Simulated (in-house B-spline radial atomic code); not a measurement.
**Sg¹⁴⁺: excited configurations**

How much energy does it take to promote electrons of Sg¹⁴⁺ to other shells? Each configuration is solved by itself and compared with the reference.

Program: in-house B-spline radial atomic code version 1. Level of theory: Dirac-Hartree-Fock, average of configuration, Fermi nucleus, basis-set limit. These are calculated values, not measurements, unless marked.

## (1) The system

```
element       : seaborgium (Z = 106)
charge        : +14
electrons     : 92
configuration : [Rn] 5f6
Hamiltonian   : Dirac-Coulomb
nucleus       : Fermi, rms radius 5.967 fm
```

Outer shells as boxes (Hund's rule):

[Rn] 5f6
```
[Rn] core
5f [↑ ][↑ ][↑ ][↑ ][↑ ][↑ ][  ]
```

The boxes draw the filling by Hund's rule, which heavy ions in jj coupling don't follow; these runs average over all states of the configuration.

The run's settings:

```ini
Z = 106
electrons = 92.0
configuration = [Rn] 5f6
hamiltonian = dirac
method = hf
spin_polarised = False
nucleus = fermi
rms_radius = 5.966643181944908
mass_number = 269
atomic_mass = 269.128495
speed_of_light = 137.035999084
```

This reference run was done before. Its total energy is -40660.925742 hartree, and its levels are (the highest eight at most):

| orbital | occupation | energy (eV) | <r> (bohr) |
| --- | --- | --- | --- |
| 5p3/2 | 4 | -660.59 | 0.5899 |
| 5d3/2 | 4 | -509.10 | 0.6268 |
| 5d5/2 | 6 | -485.74 | 0.6492 |
| 6s1/2 | 2 | -353.30 | 0.9799 |
| 5f5/2 | 2.57143 | -313.07 | 0.7346 |
| 6p1/2 | 2 | -311.46 | 1.025 |
| 5f7/2 | 3.42857 | -308.23 | 0.7465 |
| 6p3/2 | 4 | -269.08 | 1.161 |

## (2) [Rn] 5f5 9d1

Changes to the settings of step 1:

```diff
@@ -2,3 +2,3 @@
 electrons = 92.0
-configuration = [Rn] 5f6
+configuration = [Rn] 5f5 9d1
 hamiltonian = dirac
```

Main fields of the result record, rounded:

```text
{
  "status": "converged",
  "scf [iteration, energy, orbital gradient]": [
    [1, -40594.5581916, 3.2],
    [2, -40644.4985073, 0.8],
    [3, -40651.2366304, 0.263],
    [4, -40651.8685847, 0.0999],
    [5, -40651.9416946, 0.0278],
    [6, -40651.9496178, 0.00791],
    [7, -40651.9501702, 0.0004],
    [8, -40651.9501713, 3.47e-05],
    [9, -40651.9501713, 7.43e-07]
  ],
  "energy [hartree]": {"total": -40651.9501713, "kinetic": 54817.6317984, "nuclear": -108569.137847, "coulomb": 13690.9825938, "exact_exchange": -591.426716275},
  "breit [hartree]": {"gaunt": 71.49507, "retardation": -7.360351, "frequency_dependence": -1.990289},
  "qed [hartree]": {"self_energy": 65.12041, "uehling": -20.79903, "wichmann_kroll": 1.268379},
  "recoil [hartree]": 0.04284587,
  "total_with_corrections [hartree]": -40544.1731397,
  "orbitals [hartree, bohr; first row names the columns]": [
    ["name", "occ", "eps", "<r>"],
    ["1s1/2", 2.0, -6115.5856, 0.010878],
    ["2s1/2", 2.0, -1227.8071, 0.044693],
    ["2p1/2", 2.0, -1190.3077, 0.035292],
    ["2p3/2", 4.0, -897.22225, 0.047596],
    ["3s1/2", 2.0, -336.2116, 0.1175],
    ["3p1/2", 2.0, -318.78881, 0.10935],
    ["3p3/2", 4.0, -248.25981, 0.1312],
    ["3d3/2", 4.0, -221.60311, 0.11234],
    ["3d5/2", 6.0, -208.83224, 0.11847],
    ["4s1/2", 2.0, -103.28347, 0.25246],
    ["4p1/2", 2.0, -94.993586, 0.24874],
    ["4p3/2", 4.0, -75.098065, 0.28832],
    ["4d3/2", 4.0, -62.208283, 0.28073],
    ["4d5/2", 6.0, -58.796758, 0.29177],
    ["5s1/2", 2.0, -34.377809, 0.50374],
    ["5p1/2", 2.0, -30.68429, 0.5144],
    ["5p3/2", 4.0, -25.104645, 0.58796],
    ["4f5/2", 6.0, -41.859731, 0.27247],
    ["4f7/2", 8.0, -40.891873, 0.27765],
    ["5d3/2", 4.0, -19.504946, 0.6236],
    ["5d5/2", 6.0, -18.636819, 0.64554],
    ["6s1/2", 2.0, -13.632822, 0.96898],
    ["6p1/2", 2.0, -12.068569, 1.0114],
    ["6p3/2", 4.0, -10.450894, 1.142],
    ["5f5/2", 2.1429, -12.278059, 0.72523],
    ["5f7/2", 2.8571, -12.095401, 0.73654],
    ["9d3/2", 0.4, -2.3654897, 4.6079],
    ["9d5/2", 0.6, -2.3342046, 4.6715]
  ],
  "sum_r [bohr^k]": {"-1": 1024.746, "1": 38.98494, "2": 47.65747},
  "energy_minus_base [hartree]": 8.97557076,
  "energy_minus_base_with_corrections [hartree]": 8.98547897
}
```

Wall time 1.7 s (1 thread, shared host).

energy_minus_base is the energy less that of the reference run.

## (3) Run with [Xe] 4f13 5d10 5f6 6s2 6p6 10d1

Changes to the settings of step 2:

```diff
@@ -2,3 +2,3 @@
 electrons = 92.0
-configuration = [Rn] 5f5 9d1
+configuration = [Xe] 4f13 5d10 5f6 6s2 6p6 10d1
 hamiltonian = dirac
```

From the record:

```text
{
  "status": "converged",
  "scf [iteration, energy, orbital gradient]": [
    [1, -40555.6092792, 3.2],
    [2, -40612.6565263, 0.911],
    [3, -40621.9174931, 0.295],
    [4, -40622.7535489, 0.111],
    [5, -40622.8407976, 0.0322],
    [6, -40622.8521974, 0.00818],
    [7, -40622.8528071, 0.000456],
    [8, -40622.8528086, 4.15e-05],
    [9, -40622.8528086, 8.8e-07]
  ],
  "energy [hartree]": {"total": -40622.8528086, "kinetic": 54793.3598647, "nuclear": -108436.564268, "coulomb": 13607.8288353, "exact_exchange": -587.477240979},
  "breit [hartree]": {"gaunt": 71.48725, "retardation": -7.361506, "frequency_dependence": -1.991671},
  "qed [hartree]": {"self_energy": 65.13191, "uehling": -20.80174, "wichmann_kroll": 1.268544},
  "recoil [hartree]": 0.04285629,
  "total_with_corrections [hartree]": -40515.0771587,
  "orbitals [hartree, bohr; first row names the columns]": [
    ["name", "occ", "eps", "<r>"],
    ["1s1/2", 2.0, -6116.8698, 0.010878],
    ["2s1/2", 2.0, -1229.165, 0.044694],
    ["2p1/2", 2.0, -1191.6474, 0.035293],
    ["2p3/2", 4.0, -898.58698, 0.047599],
    ["3s1/2", 2.0, -337.62924, 0.11749],
    ["3p1/2", 2.0, -320.20211, 0.10934],
    ["3p3/2", 4.0, -249.65689, 0.13116],
    ["3d3/2", 4.0, -223.00151, 0.11231],
    ["3d5/2", 6.0, -210.22986, 0.11843],
    ["4s1/2", 2.0, -104.38331, 0.25193],
    ["4p1/2", 2.0, -96.092201, 0.24816],
    ["4p3/2", 4.0, -76.069262, 0.28741],
    ["4d3/2", 4.0, -63.177672, 0.2796],
    ["4d5/2", 6.0, -59.734558, 0.29051],
    ["5s1/2", 2.0, -34.858908, 0.50079],
    ["5p1/2", 2.0, -31.153687, 0.51102],
    ["5p3/2", 4.0, -25.475062, 0.58382],
    ["4f5/2", 5.5714, -42.946713, 0.27044],
    ["4f7/2", 7.4286, -41.96618, 0.27551],
    ["5d3/2", 4.0, -19.85683, 0.61792],
    ["5d5/2", 6.0, -18.968023, 0.63963],
    ["5f5/2", 2.5714, -12.530398, 0.71507],
    ["5f7/2", 3.4286, -12.340089, 0.72632],
    ["6s1/2", 2.0, -13.781802, 0.96328],
    ["6p1/2", 2.0, -12.208716, 1.005],
    ["6p3/2", 4.0, -10.570128, 1.1354],
    ["10d3/2", 0.4, -1.8041406, 6.0809],
    ["10d5/2", 0.6, -1.7833528, 6.1535]
  ],
  "sum_r [bohr^k]": {"-1": 1023.495, "1": 40.67474, "2": 65.56048},
  "energy_minus_base [hartree]": 38.0729335,
  "energy_minus_base_with_corrections [hartree]": 38.0814599
}
```

Run time: 3.1 s. Hardware: 1 thread, shared host.

## (4) [Xe] 4f13 5d10 5f6 6s2 6p6 7p1

Changes to the settings of step 3:

```diff
@@ -2,3 +2,3 @@
 electrons = 92.0
-configuration = [Xe] 4f13 5d10 5f6 6s2 6p6 10d1
+configuration = [Xe] 4f13 5d10 5f6 6s2 6p6 7p1
 hamiltonian = dirac
```

From the record:

```text
{
  "status": "converged",
  "scf [iteration, energy, orbital gradient]": [
    [1, -40560.1949338, 3.2],
    [2, -40616.0311936, 0.955],
    [3, -40625.9468728, 0.3],
    [4, -40626.813199, 0.108],
    [5, -40626.8970048, 0.031],
    [6, -40626.9090829, 0.00812],
    [7, -40626.9097299, 0.000491],
    [8, -40626.909731, 3.58e-05],
    [9, -40626.9097311, 4.98e-07]
  ],
  "energy [hartree]": {"total": -40626.9097311, "kinetic": 54798.1223104, "nuclear": -108478.978166, "coulomb": 13641.5559004, "exact_exchange": -587.609775984},
  "breit [hartree]": {"gaunt": 71.4932, "retardation": -7.362378, "frequency_dependence": -1.991983},
  "qed [hartree]": {"self_energy": 65.13284, "uehling": -20.80186, "wichmann_kroll": 1.268556},
  "recoil [hartree]": 0.0428598,
  "total_with_corrections [hartree]": -40519.1284974,
  "orbitals [hartree, bohr; first row names the columns]": [
    ["name", "occ", "eps", "<r>"],
    ["1s1/2", 2.0, -6116.4733, 0.010878],
    ["2s1/2", 2.0, -1228.7783, 0.044694],
    ["2p1/2", 2.0, -1191.2593, 0.035293],
    ["2p3/2", 4.0, -898.20115, 0.047599],
    ["3s1/2", 2.0, -337.24936, 0.11749],
    ["3p1/2", 2.0, -319.82219, 0.10934],
    ["3p3/2", 4.0, -249.27784, 0.13116],
    ["3d3/2", 4.0, -222.62101, 0.11231],
    ["3d5/2", 6.0, -209.84965, 0.11843],
    ["4s1/2", 2.0, -104.00893, 0.25193],
    ["4p1/2", 2.0, -95.718025, 0.24816],
    ["4p3/2", 4.0, -75.696347, 0.28742],
    ["4d3/2", 4.0, -62.80346, 0.27962],
    ["4d5/2", 6.0, -59.360669, 0.29053],
    ["5s1/2", 2.0, -34.494767, 0.50084],
    ["5p1/2", 2.0, -30.790132, 0.51108],
    ["5p3/2", 4.0, -25.114416, 0.58397],
    ["4f5/2", 5.5714, -42.572121, 0.27046],
    ["4f7/2", 7.4286, -41.591702, 0.27553],
    ["5d3/2", 4.0, -19.496443, 0.61825],
    ["5d5/2", 6.0, -18.608409, 0.64],
    ["5f5/2", 2.5714, -12.174336, 0.71599],
    ["5f7/2", 3.4286, -11.984441, 0.72731],
    ["6s1/2", 2.0, -13.445278, 0.96425],
    ["6p1/2", 2.0, -11.875283, 1.0065],
    ["6p3/2", 4.0, -10.244761, 1.1385],
    ["7p1/2", 0.33333, -6.2191424, 1.8091],
    ["7p3/2", 0.66667, -5.6658439, 1.9884]
  ],
  "sum_r [bohr^k]": {"-1": 1023.895, "1": 36.50687, "2": 27.95006},
  "energy_minus_base [hartree]": 34.016011,
  "energy_minus_base_with_corrections [hartree]": 34.0301213
}
```

Run time: 1.7 s. Hardware: 1 thread, shared host.

Radial density 4πr²n(r) and radial functions P(r) = rR(r):

| r (bohr) | 4πr²n | 4f7/2 | 5f7/2 | 7p3/2 |
| --- | --- | --- | --- | --- |
| 0.00141 | 74.18 | 0.0000 | 0.0000 | 0.0033 |
| 0.00221 | 111.5 | 0.0000 | 0.0000 | 0.0073 |
| 0.00346 | 151.8 | 0.0000 | 0.0000 | 0.0155 |
| 0.00541 | 179.2 | 0.0001 | 0.0000 | 0.0317 |
| 0.00846 | 176.4 | 0.0004 | 0.0002 | 0.0608 |
| 0.0132 | 156.3 | 0.0021 | 0.0011 | 0.1045 |
| 0.0207 | 172.8 | 0.0101 | 0.0051 | 0.1491 |
| 0.0324 | 212.3 | 0.0445 | 0.0225 | 0.1422 |
| 0.0507 | 182.4 | 0.1699 | 0.0853 | 0.0113 |
| 0.0793 | 198.8 | 0.5292 | 0.2609 | -0.1858 |
| 0.124 | 182.2 | 1.2354 | 0.5782 | -0.1178 |
| 0.194 | 149.0 | 1.9416 | 0.7571 | 0.2503 |
| 0.304 | 119.1 | 1.7828 | 0.1868 | 0.0548 |
| 0.475 | 61.86 | 0.7953 | -0.9572 | -0.4009 |
| 0.743 | 38.32 | 0.1322 | -1.2828 | 0.3031 |
| 1.16 | 13.39 | 0.0059 | -0.5853 | 0.3176 |
| 1.82 | 1.677 | 0.0001 | -0.0800 | -0.8658 |
| 2.84 | 0.1786 | 0.0000 | -0.0019 | -0.4615 |
| 4.45 | 0.0003518 | 0.0000 | 0.0000 | -0.0219 |
| 6.96 | 1.972e-09 | 0.0000 | 0.0000 | -0.0001 |

On the record's full grid the radial density has clear maxima near r = 0.0068, 0.032, 0.099, 0.24 bohr.

X-ray form factor of the spherical density:

| sinθ/λ (1/Å) | f (electrons) |
| --- | --- |
| 0 | 92.000 |
| 0.1 | 90.014 |
| 0.2 | 84.817 |
| 0.3 | 77.983 |
| 0.4 | 70.822 |
| 0.6 | 58.093 |
| 0.8 | 48.674 |
| 1 | 41.805 |
| 1.4 | 32.130 |
| 1.8 | 25.381 |
| 2.5 | 17.513 |
| 4 | 11.216 |
| 6 | 6.629 |

## (5) Configuration [Xe] 4f13 5d10 5f6 6s2 6p6 10g1

Changes to the settings of step 4:

```diff
@@ -2,3 +2,3 @@
 electrons = 92.0
-configuration = [Xe] 4f13 5d10 5f6 6s2 6p6 7p1
+configuration = [Xe] 4f13 5d10 5f6 6s2 6p6 10g1
 hamiltonian = dirac
```

From the record:

```text
{
  "status": "converged",
  "scf [iteration, energy, orbital gradient]": [
    [1, -40554.9409275, 3.2],
    [2, -40612.3342339, 0.909],
    [3, -40621.4140761, 0.296],
    [4, -40622.2406402, 0.112],
    [5, -40622.3286533, 0.0314],
    [6, -40622.3398039, 0.00812],
    [7, -40622.3403884, 0.000473],
    [8, -40622.34039, 4.2e-05],
    [9, -40622.34039, 8.42e-07]
  ],
  "energy [hartree]": {"total": -40622.34039, "kinetic": 54792.8163456, "nuclear": -108432.105167, "coulomb": 13604.4184005, "exact_exchange": -587.469968873},
  "breit [hartree]": {"gaunt": 71.48638, "retardation": -7.361364, "frequency_dependence": -1.991666},
  "qed [hartree]": {"self_energy": 65.1319, "uehling": -20.80174, "wichmann_kroll": 1.268545},
  "recoil [hartree]": 0.04285554,
  "total_with_corrections [hartree]": -40514.5654783,
  "orbitals [hartree, bohr; first row names the columns]": [
    ["name", "occ", "eps", "<r>"],
    ["1s1/2", 2.0, -6116.912, 0.010878],
    ["2s1/2", 2.0, -1229.2065, 0.044694],
    ["2p1/2", 2.0, -1191.6891, 0.035293],
    ["2p3/2", 4.0, -898.62832, 0.047599],
    ["3s1/2", 2.0, -337.66832, 0.11749],
    ["3p1/2", 2.0, -320.24142, 0.10934],
    ["3p3/2", 4.0, -249.69557, 0.13116],
    ["3d3/2", 4.0, -223.04072, 0.11231],
    ["3d5/2", 6.0, -210.26887, 0.11843],
    ["4s1/2", 2.0, -104.41956, 0.25193],
    ["4p1/2", 2.0, -96.128507, 0.24816],
    ["4p3/2", 4.0, -76.105202, 0.28741],
    ["4d3/2", 4.0, -63.213701, 0.2796],
    ["4d5/2", 6.0, -59.770486, 0.29051],
    ["5s1/2", 2.0, -34.894283, 0.5008],
    ["5p1/2", 2.0, -31.189128, 0.51103],
    ["5p3/2", 4.0, -25.510965, 0.58384],
    ["4f5/2", 5.5714, -42.983117, 0.27043],
    ["4f7/2", 7.4286, -42.002527, 0.27551],
    ["5d3/2", 4.0, -19.89292, 0.61795],
    ["5d5/2", 6.0, -19.004205, 0.63966],
    ["5f5/2", 2.5714, -12.567139, 0.7151],
    ["5f7/2", 3.4286, -12.376865, 0.72636],
    ["6s1/2", 2.0, -13.818631, 0.96334],
    ["6p1/2", 2.0, -12.245572, 1.0051],
    ["6p3/2", 4.0, -10.607282, 1.1354],
    ["10g7/2", 0.44444, -1.2797804, 8.0994],
    ["10g9/2", 0.55556, -1.2788634, 8.106]
  ],
  "sum_r [bohr^k]": {"-1": 1023.453, "1": 42.65455, "2": 97.99145},
  "energy_minus_base [hartree]": 38.5853521,
  "energy_minus_base_with_corrections [hartree]": 38.5931403
}
```

It took 3.6 s on 1 thread, shared host.

## (6) Configuration [Xe] 4f14 5d10 5f6 6s2 6p5 8d1

Changes to the settings of step 5:

```diff
@@ -2,3 +2,3 @@
 electrons = 92.0
-configuration = [Xe] 4f13 5d10 5f6 6s2 6p6 10g1
+configuration = [Xe] 4f14 5d10 5f6 6s2 6p5 8d1
 hamiltonian = dirac
```

From the record:

```text
{
  "status": "converged",
  "scf [iteration, energy, orbital gradient]": [
    [1, -40594.8027835, 3.21],
    [2, -40645.1626545, 0.938],
    [3, -40652.9727051, 0.282],
    [4, -40653.6668133, 0.101],
    [5, -40653.7413166, 0.0337],
    [6, -40653.7503437, 0.00818],
    [7, -40653.750954, 0.000319],
    [8, -40653.7509545, 3.52e-05],
    [9, -40653.7509545, 9.61e-07]
  ],
  "energy [hartree]": {"total": -40653.7509545, "kinetic": 54815.863857, "nuclear": -108601.980532, "coulomb": 13723.7642169, "exact_exchange": -591.398496129},
  "breit [hartree]": {"gaunt": 71.47167, "retardation": -7.357121, "frequency_dependence": -1.988857},
  "qed [hartree]": {"self_energy": 65.11409, "uehling": -20.79786, "wichmann_kroll": 1.268296},
  "recoil [hartree]": 0.04284423,
  "total_with_corrections [hartree]": -40545.9978936,
  "orbitals [hartree, bohr; first row names the columns]": [
    ["name", "occ", "eps", "<r>"],
    ["1s1/2", 2.0, -6115.2547, 0.010878],
    ["2s1/2", 2.0, -1227.4236, 0.044692],
    ["2p1/2", 2.0, -1189.9341, 0.035291],
    ["2p3/2", 4.0, -896.83386, 0.047595],
    ["3s1/2", 2.0, -335.78697, 0.1175],
    ["3p1/2", 2.0, -318.36586, 0.10935],
    ["3p3/2", 4.0, -247.83565, 0.1312],
    ["3d3/2", 4.0, -221.18439, 0.11234],
    ["3d5/2", 6.0, -208.41202, 0.11847],
    ["4s1/2", 2.0, -102.87326, 0.25249],
    ["4p1/2", 2.0, -94.582586, 0.24879],
    ["4p3/2", 4.0, -74.694222, 0.2884],
    ["4d3/2", 4.0, -61.807526, 0.2808],
    ["4d5/2", 6.0, -58.397656, 0.29186],
    ["5s1/2", 2.0, -34.01402, 0.50453],
    ["5p1/2", 2.0, -30.327933, 0.51588],
    ["5p3/2", 4.0, -24.775669, 0.59042],
    ["4f5/2", 6.0, -41.460752, 0.27257],
    ["4f7/2", 8.0, -40.493715, 0.27776],
    ["5d3/2", 4.0, -19.207385, 0.62551],
    ["5d5/2", 6.0, -18.347952, 0.64783],
    ["5f5/2", 2.5714, -11.988073, 0.73067],
    ["5f7/2", 3.4286, -11.810114, 0.74232],
    ["6s1/2", 2.0, -13.356935, 0.97324],
    ["6p1/2", 1.6667, -11.855091, 1.0168],
    ["6p3/2", 3.3333, -10.27241, 1.1486],
    ["8d3/2", 0.4, -3.2425968, 3.3299],
    ["8d5/2", 0.6, -3.1922454, 3.3845]
  ],
  "sum_r [bohr^k]": {"-1": 1025.056, "1": 37.44662, "2": 35.67819},
  "energy_minus_base [hartree]": 7.1747876,
  "energy_minus_base_with_corrections [hartree]": 7.16072506
}
```

It took 1.8 s on 1 thread, shared host.

## (7) Energies above the reference

| net move | configuration | energy above the reference (eV) | with Breit, QED, recoil (eV) | largest <r> (bohr) |
| --- | --- | --- | --- | --- |
| 6p → 8d | [Xe] 4f14 5d10 5f6 6s2 6p5 8d1 | 195.24 | 194.85 | 3.38 |
| 5f → 9d | [Rn] 5f5 9d1 | 244.24 | 244.51 | 4.67 |
| 4f → 7p | [Xe] 4f13 5d10 5f6 6s2 6p6 7p1 | 925.62 | 926.01 | 1.99 |
| 4f → 10d | [Xe] 4f13 5d10 5f6 6s2 6p6 10d1 | 1036.02 | 1036.25 | 6.15 |
| 4f → 10g | [Xe] 4f13 5d10 5f6 6s2 6p6 10g1 | 1049.96 | 1050.17 | 8.11 |

Quantum defects of the promoted electron, δ = n − ζ/√(−2ε) with ζ = 15 and ε its orbital energy in hartree:

| promotion | δ |
| --- | --- |
| 6p → 8d | 2.082 |
| 5f → 9d | 2.076 |
| 4f → 7p | 2.615 |
| 4f → 10d | 2.076 |
| 4f → 10g | 0.622 |

What this shows: At the bottom stands 6p → 8d (195.24 eV), at the top 4f → 10g (1049.96 eV). 3 of them lie more than 2 % above the ionisation threshold that Koopmans' theorem gives (269.08 eV), where such states can decay by emitting an electron. Two partly filled shells share a symmetry and can mix in the average, which may lower the energy, for: 4f → 7p; 4f → 10d; 4f → 10g. These are averages over configurations, without correlation, not spectroscopic levels.
